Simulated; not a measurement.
# YCo4B: a trial structure relaxed, part 4 of 4

Aim: relax YCo4B from this start, structure listed in a database for this formula (P-6m2, No. 187), and see where it ends.

DFT PBEsol, scalar-relativistic, plane waves, PAW. The steps go on from the part before.

### 5 Changing settings: occupations.method fermi_dirac, occupations.width 0.001

input.yaml

```yaml
crystal:
  lattice:
    - [4.9187079676, 0.0, 0.0]
    - [-2.4593539838, 4.2597260538, 0.0]
    - [0.0, 0.0, 3.4431441995]
  atoms:
    - { symbol: "Y", position: [0.6666666667, 0.3333333333, 0.0] }
    - { symbol: Co, position: [0.6837907024, 0.8418953512, 0.5], spin: 1.2 }
    - { symbol: Co, position: [0.1581046488, 0.8418953512, 0.5], spin: 1.2 }
    - { symbol: Co, position: [0.1581046488, 0.3162092976, 0.5], spin: 1.2 }
    - { symbol: Co, position: [0.3333333333, 0.6666666667, 0.0], spin: 1.2 }
    - { symbol: B, position: [0.0, 0.0, 0.0] }
basis:
  ecutwfc: 420
kpoints:
  mp_grid: { grid: [12, 12, 12] }
hamiltonian:
  xc: pbesol
scf:
  occupations: { method: fermi_dirac, width: 0.001 }
output:
  forces: true
  eigenvalues: true
  stress: true
magnetization:
  spin_polarized: true
```

On the command line:

```bash
$ dft run input.yaml --threads 1 --pin off --max-ram 2560MiB --backend cpu --events-out ev --progress --plain --runs-dir out
```

Standard output:

```text
Warning: RAYON_NUM_THREADS=1 ignored (pool sized by the plan → 1); use --threads N
Engine: dft, aarch64-unknown-linux-gnu
Pseudopotentials: kind: paw
Pseudopotential: Y, paw, valence charge 11, recommended cutoff 420 eV (normal), Y.paw
Pseudopotential: Co, paw, valence charge 17, recommended cutoff 420 eV (normal), Co.paw
Pseudopotential: B, paw, valence charge 3, recommended cutoff 420 eV (normal), B.paw
Functional definition: PBEsol
  exchange = pbesol_x
  correlation = pbesol_c
Crystal: 6 atoms, lattice volume = 72.142 Å³
Basis set: ecut = 420 eV, 1409 PW (Γ), exchange–correlation on 72×72×48 points (8 copies of the dense FFT grid, shifted against one another)
Bands: 53, of which v1, the nominal top of the filled ones, is band 41 counted from 1 (40 counted from 0)
Symmetry: 12 space group operations
Space group: P-6m2 (ITA 187), of the structure as read, at distance tolerance 4.2e-5 Å
Magnetic group: BNS 187.209 (UNI 1439), of the structure as read, at distance tolerance 4.2e-5 Å
k-points: 133 of 1728 (time reversal used)
Non-local potential: Y, projectors of the file, l = 0: 3, l = 1: 2, l = 2: 2, l = 3: 1
Non-local potential: Co, projectors of the file, l = 0: 3, l = 1: 2, l = 2: 3, l = 3: 1
Non-local potential: B, projectors of the file, l = 0: 2, l = 1: 2, l = 2: 1
PAW form: soft (Blöchl's): semilocal exchange-correlation on the pseudo side does not see the compensation charge
PAW frozen core: Y, regenerated for the run's functional, and the local potential with it (the file was generated under x = pbe(κ = 0.804, μ = 0.2195149727645171), c = pbe(β = 0.06672455060314922))
PAW frozen core: Co, regenerated for the run's functional, and the local potential with it (the file was generated under x = pbe(κ = 0.804, μ = 0.2195149727645171), c = pbe(β = 0.06672455060314922))
PAW frozen core: B, regenerated for the run's functional, and the local potential with it (the file was generated under x = pbe(κ = 0.804, μ = 0.2195149727645171), c = pbe(β = 0.06672455060314922))
PAW one-centre angular grid: Y, 590 points (default); XC on 64 Gauss nodes
PAW one-centre angular grid: Co, 590 points (default); XC on 64 Gauss nodes
PAW one-centre angular grid: B, 110 points (default); XC on 64 Gauss nodes
Initial density: superposition of atomic densities (chi_scale 0.1, normalization cell, long waves kept (reshape's long-wave potential 0.00 eV rms))
Starting moments: Σ|m| = 4.8 μB on 4 of 6 sites
Initial wavefunctions: pseudopotential atomic-orbital guess
Functional: x = pbesol(κ = 0.804, μ = 0.12345679012345678), c = pbesol(β = 0.046)
SCF iter   1: F=—  HF=-24324.638286 eV  |F-HF|=—  |Δ(HF+E_count)|=         —  Δρ=1.21e-1 (↑1.21e-1 ↓1.11e-1)  dr2=2.46e1  dr2_m=5.59e-1  M=3.951 μB ∫|m|=4.383 μB  β_m=0.30  ethr=3.10e-3  ⟨swp⟩=5.4  Hψ=42219  notcnv=0
Mixer restart at iter 1: flushing history
preconditioner: auto → Resta (q_TF=auto, 2.787 Å⁻¹)  ε∞=13.3  [insulator: Δε(μ)=0.004 eV  Ē_g=8.635 eV  σ=0.001 eV  W_gap=0.74  n_scr=26 (ndim 8)  ℏωp=30.3 eV  f_vac=0.000  D(μ)=3.53/eV (n_scr^D=32)  ε∞_Penn≈13.3]
spin=Collinear: Resta preconditioning applied to the charge; magnetization (m = ρ↑ − ρ↓) channel mixes plain (no charge-response kernel on spin).
SCF iter   2: F=—  HF=-24316.256374 eV  |F-HF|=—  |Δ(HF+E_count)|=    8.38e0  Δρ=3.96e-2 (↑3.38e-2 ↓3.96e-2)  dr2=3.13e-1  dr2_m=7.88e-1  M=4.768 μB ∫|m|=5.348 μB  β_m=0.31  ethr=3.10e-3  ⟨swp⟩=3.0  Hψ=30575  notcnv=0  defer=1288
preconditioner: auto → Kerker (q_TF=auto, 2.787 Å⁻¹)  [metal: Δε(μ)=0.002 eV  Ē_g=8.528 eV  σ=0.001 eV  W_gap=0.43  n_scr=26 (ndim 8)  ℏωp=30.3 eV  f_vac=0.000  D(μ)=8.95/eV (n_scr^D=136)]
spin=Collinear: Kerker preconditioning applied to the charge; magnetization (m = ρ↑ − ρ↓) channel mixes plain (no charge-response kernel on spin).
SCF iter   3: F=—  HF=-24317.477448 eV  |F-HF|=—  |Δ(HF+E_count)|=    1.22e0  Δρ=2.87e-2 (↑2.87e-2 ↓2.01e-2)  dr2=2.63e-1  dr2_m=3.12e-1  M=4.620 μB ∫|m|=5.243 μB  β_m=0.55  ethr=3.82e-4  ⟨swp⟩=2.3  Hψ=23238  notcnv=0  defer=1268
SCF iter   4: F=—  HF=-24320.089097 eV  |F-HF|=—  |Δ(HF+E_count)|=    2.61e0  Δρ=2.43e-2 (↑1.71e-2 ↓2.43e-2)  dr2=1.21e0  dr2_m=3.23e-2  M=4.151 μB ∫|m|=4.874 μB  β_m=0.47  ethr=3.21e-4  ⟨swp⟩=3.4  Hψ=26150  notcnv=0  defer=1268
SCF iter   5: F=—  HF=-24320.687203 eV  |F-HF|=—  |Δ(HF+E_count)|=   5.98e-1  Δρ=1.31e-2 (↑1.31e-2 ↓1.26e-2)  dr2=2.43e-1  dr2_m=2.13e-2  M=4.026 μB ∫|m|=4.738 μB  β_m=0.55  ethr=3.21e-4  ⟨swp⟩=3.0  Hψ=29300  notcnv=0  defer=1266
SCF iter   6: F=—  HF=-24320.743077 eV  |F-HF|=—  |Δ(HF+E_count)|=   5.59e-2  Δρ=1.19e-2 (↑3.91e-3 ↓1.19e-2)  dr2=6.95e-2  dr2_m=2.17e-2  M=3.854 μB ∫|m|=4.610 μB  β_m=0.65  ethr=2.96e-4  ⟨swp⟩=2.8  Hψ=28570  notcnv=0  defer=1288
SCF iter   7: F=—  HF=-24320.767916 eV  |F-HF|=—  |Δ(HF+E_count)|=   2.48e-2  Δρ=2.91e-3 (↑2.91e-3 ↓2.22e-3)  dr2=2.95e-2  dr2_m=8.52e-4  M=3.888 μB ∫|m|=4.663 μB  β_m=0.73  ethr=8.48e-5  ⟨swp⟩=2.3  Hψ=27792  notcnv=0  defer=1284
SCF iter   8: F=—  HF=-24320.765704 eV  |F-HF|=—  |Δ(HF+E_count)|=   2.21e-3  Δρ=8.81e-4 (↑8.81e-4 ↓7.16e-4)  dr2=1.88e-3  dr2_m=1.93e-4  M=3.915 μB ∫|m|=4.707 μB  β_m=0.73  ethr=3.60e-5  ⟨swp⟩=2.5  Hψ=20936  notcnv=0  defer=1299
SCF iter   9: F=—  HF=-24320.764814 eV  |F-HF|=—  |Δ(HF+E_count)|=   8.90e-4  Δρ=6.96e-4 (↑4.61e-4 ↓6.96e-4)  dr2=8.27e-4  dr2_m=1.75e-5  M=3.917 μB ∫|m|=4.718 μB  β_m=0.86  ethr=2.30e-6  ⟨swp⟩=2.5  Hψ=21861  notcnv=0  defer=1299
SCF iter  10: F=—  HF=-24320.765234 eV  |F-HF|=—  |Δ(HF+E_count)|=   4.20e-4  Δρ=5.00e-4 (↑1.36e-4 ↓5.00e-4)  dr2=2.30e-4  dr2_m=2.53e-5  M=3.924 μB ∫|m|=4.726 μB  β_m=0.93  ethr=1.01e-6  ⟨swp⟩=2.0  Hψ=20165  notcnv=0  defer=1299
SCF iter  11: F=—  HF=-24320.765267 eV  |F-HF|=—  |Δ(HF+E_count)|=   3.24e-5  Δρ=2.87e-4 (↑1.33e-4 ↓2.87e-4)  dr2=1.07e-4  dr2_m=4.54e-6  M=3.926 μB ∫|m|=4.728 μB  β_m=0.88  ethr=2.80e-7  ⟨swp⟩=2.0  Hψ=17162  notcnv=0  defer=1299
SCF iter  12: F=—  HF=-24320.765267 eV  |F-HF|=—  |Δ(HF+E_count)|=   4.33e-7  Δρ=6.72e-5 (↑3.15e-5 ↓6.72e-5)  dr2=4.29e-6  dr2_m=3.24e-7  M=3.926 μB ∫|m|=4.729 μB  β_m=0.94  ethr=1.31e-7  ⟨swp⟩=2.0  Hψ=20898  notcnv=0  defer=1299
SCF iter  13: F=—  HF=-24320.765268 eV  |F-HF|=—  |Δ(HF+E_count)|=   1.25e-6  Δρ=1.97e-5 (↑8.71e-6 ↓1.97e-5)  dr2=4.09e-7  dr2_m=2.46e-8  M=3.926 μB ∫|m|=4.729 μB  β_m=0.97  ethr=5.23e-9  ⟨swp⟩=2.1  Hψ=19240  notcnv=0  defer=1299
SCF iter  14: F=—  HF=-24320.765268 eV  |F-HF|=—  |Δ(HF+E_count)|=   1.05e-8  Δρ=7.92e-6 (↑4.13e-6 ↓7.92e-6)  dr2=9.15e-8  dr2_m=3.96e-9  M=3.926 μB ∫|m|=4.729 μB  β_m=0.99  ethr=4.99e-10  ⟨swp⟩=2.0  Hψ=19130  notcnv=0  defer=1299
SCF iter  15: F=-24320.765268 eV  HF=-24320.765268 eV  |F-HF|=7.02e-8  |Δ(HF+E_count)|=   7.22e-9  Δρ=8.52e-6 (↑2.73e-6 ↓8.52e-6)  dr2=7.59e-8  dr2_m=6.35e-9  M=3.926 μB ∫|m|=4.729 μB  ethr=1.12e-10  ⟨swp⟩=7.4  Hψ=52263  notcnv=0
SCF 1 converged in 15 iterations: F = -24320.765268 eV  dr2 = 7.59e-8
SCF converged after 15 iterations
Magnetization: 3.9262 μB (42.9631 up, 39.0369 down)
Absolute magnetization: 4.7298 μB (∫|ρ↑−ρ↓|, with the PAW one-centre terms)
Spin contamination: 0.1302 ħ² per cell (⟨S²⟩ above its minimum at these occupations)
Per-site moments (μB) at R_I (Å): [(-0.11426727145694912, 1.171424664786547), (0.9268003733561194, 0.9016805750735246), (0.9268003733561196, 0.9016805750735246), (0.92680037335612, 0.9016805750735246), (1.4800628940124962, 0.9399587763698035), (-0.02300841227753873, 0.9016805750735246)]
Free energy (F): -24320.765268 eV
Harris-Foulkes:  -24320.765268 eV  (|F-HF|=7.02e-8)
Internal energy: -24320.765252 eV  (E = F + TS)
E sigma→0 (E₀):  -24320.765260 eV
Entropy (-TS):   -0.000016 eV (-0.003 meV/atom)
Fermi energy:    16.472122 eV
--- Per-component energies (eV) ---
  E_band       = -1125.757217
  E_kinetic    = 2181.575691
  E_local      = -14459.088775  (includes V_loc(G=0)·N_el)
  E_nonlocal   = 1884.214951
  E_hartree    = 6169.407889
  E_xc         = -839.328627
  E_vxc        = -1060.568393  (∫ρ·V_xc dr)
  E_paw        = -8781.066806  (= ΣΔE_a)
  E_vpaw       = -2010.709470  (= ΣTr[D̂ρ^β])
  E_aug_tail   = 0.000185  (compensation charges beyond the density's cutoff)
  E_ewald      = -10477.396920
  E_core_change = 0.917161  (= ΣΔE_core)
  E_smearing   = -0.000016  (= −TS)
  E_closure    = 0.000000  (closes the sum)
  Σ components = -24320.765268   (vs F -24320.765268, Δ=0.00e0)
--- Forces (eV/Å), atoms counted from 1 ---
  atom   1  Y     -0.00000000     0.00000000     0.00000000
  atom   2  Co    -0.01674228    -0.00966616     0.00000000
  atom   3  Co     0.01674228    -0.00966616     0.00000000
  atom   4  Co     0.00000000     0.01933232     0.00000000
  atom   5  Co     0.00000000    -0.00000000     0.00000000
  atom   6  B      0.00000000     0.00000000     0.00000000
  max |Σ_I F_I| component: 9.25e-18 eV/Å
--- Stress (GPa, compression-positive) ---
        0.085921       0.000000       0.000000
        0.000000       0.085921       0.000000
        0.000000       0.000000      -0.186639
  P = ⅓ Tr σ = -0.0049 GPa (-0.049 kbar)
--- Band table (eV; the first three rows and the last of 266) ---
  k-point 0 ↑: bands = ["-79.2978", "-78.6961", "-78.6598", "-78.6598", "-42.8760", "-42.6709", "-42.6709", "-42.4554", "-42.1915", "-42.1915", "-42.0846", "-42.0846", "-42.0733", "-41.9089", "-41.9089", "-41.8198", "-24.9758", "-5.1247", "-5.1247", "-4.8727", "6.7353", "11.0761", "11.5542", "11.5542", "12.1066", "12.3616", "12.6877", "12.6877", "12.9278", "12.9278", "13.6853", "14.6256", "14.6256", "14.7808", "14.7808", "15.3696", "15.3965", "15.3965", "15.4266", "16.1245", "16.1245", "16.5272", "17.4483", "17.4483", "17.8201", "18.2016", "18.2016", "18.3167", "21.6396", "21.6396", "23.7249", "23.7249", "25.1404"]
  k-point 1 ↑: bands = ["-79.2976", "-78.6963", "-78.6598", "-78.6598", "-42.8789", "-42.6717", "-42.6717", "-42.4501", "-42.1933", "-42.1933", "-42.0823", "-42.0823", "-42.0762", "-41.9088", "-41.9088", "-41.8197", "-24.9731", "-5.1213", "-5.1213", "-4.9072", "6.8210", "11.0056", "11.5932", "11.5932", "12.1007", "12.4957", "12.7369", "12.7369", "12.9488", "12.9488", "13.7349", "14.5154", "14.5154", "14.8669", "14.8669", "15.3590", "15.4074", "15.4074", "15.4165", "15.9900", "15.9900", "16.5274", "17.3225", "17.4631", "17.4631", "18.1144", "18.1144", "18.6932", "21.5991", "21.5991", "23.8761", "23.8761", "24.8962"]
  k-point 2 ↑: bands = ["-79.2968", "-78.6970", "-78.6598", "-78.6598", "-42.8867", "-42.6737", "-42.6737", "-42.4354", "-42.1977", "-42.1977", "-42.0844", "-42.0763", "-42.0763", "-41.9088", "-41.9088", "-41.8197", "-24.9660", "-5.1122", "-5.1122", "-5.0001", "7.0713", "10.8305", "11.7026", "11.7026", "12.1553", "12.7638", "12.8506", "12.8506", "13.0405", "13.0405", "13.8430", "14.3546", "14.3546", "14.9295", "14.9295", "15.3327", "15.3890", "15.4413", "15.4413", "15.7249", "15.7249", "16.5282", "16.5318", "17.4210", "17.4210", "17.8378", "17.8378", "19.2961", "21.6404", "21.6404", "24.0130", "24.1531", "24.1531"]
  k-point 132 ↓: bands = ["-77.5720", "-77.5485", "-77.5396", "-77.5221", "-41.2740", "-41.2065", "-41.1618", "-41.1426", "-41.0451", "-41.0131", "-40.9002", "-40.8838", "-40.8502", "-40.8407", "-40.8198", "-40.8096", "-25.0117", "-5.4520", "-5.1829", "-5.1805", "9.2120", "10.8839", "12.5733", "12.6364", "12.8413", "13.5996", "13.6005", "13.6743", "14.3281", "14.5727", "14.6280", "14.8456", "14.9223", "15.1061", "15.2180", "15.4560", "15.5346", "15.5798", "15.7746", "15.9512", "16.5560", "17.1162", "17.1852", "17.3477", "17.5951", "18.7451", "19.9774", "20.4733", "20.8946", "21.0604", "23.1492", "25.0267", "25.1287"]
```

Run time: 2.6 min. Hardware: 1 thread of Arm Neoverse V2, shared host; peak memory 0.89 GiB.

| run | ending | energy change | pressure (GPa) | gap (eV) | abs. moment (μB) | force (eV/Å) | cycles | time |
| --- | --- | --- | --- | --- | --- | --- | --- | --- |
| step 4 | converged | 0 | 0.0 | 0.00 | 4.73 | 0.00 | - | 9 min |
| variant | converged | -0.2 meV/atom (σ→0) | 0.0 | 0.00 | 4.73 | 0.02 | 15 | 2.6 min |

Changing the smearing leaves the energy as it was (-0.2 meV/atom).

### 6 Results

The summary covers parts 1 to 4. Changes of volume or cell count from the first structure of part 1.

Formation energies count from the elements, computed with the same settings in runs not shown here.

```
                          quantity                                                                       value
                              cell  a = 4.919 Å, b = 4.919 Å, c = 3.443 Å, α = 90.00°, β = 90.00°, γ = 120.00°
                       space group                                                             P-6m2 (No. 187)
                            volume                                                               12.02 Å³/atom
                   gap on the mesh                                                                none (metal)
formation energy from the elements                                                              -0.175 eV/atom
                    largest moment                                                                     1.47 μB
```

In words: The space group stayed P-6m2, and from the first guess the volume went from 12.61 to 12.02 Å³/atom. With -0.18 eV/atom it lies under the elements, which doesn't yet make it stable against other compounds of them.
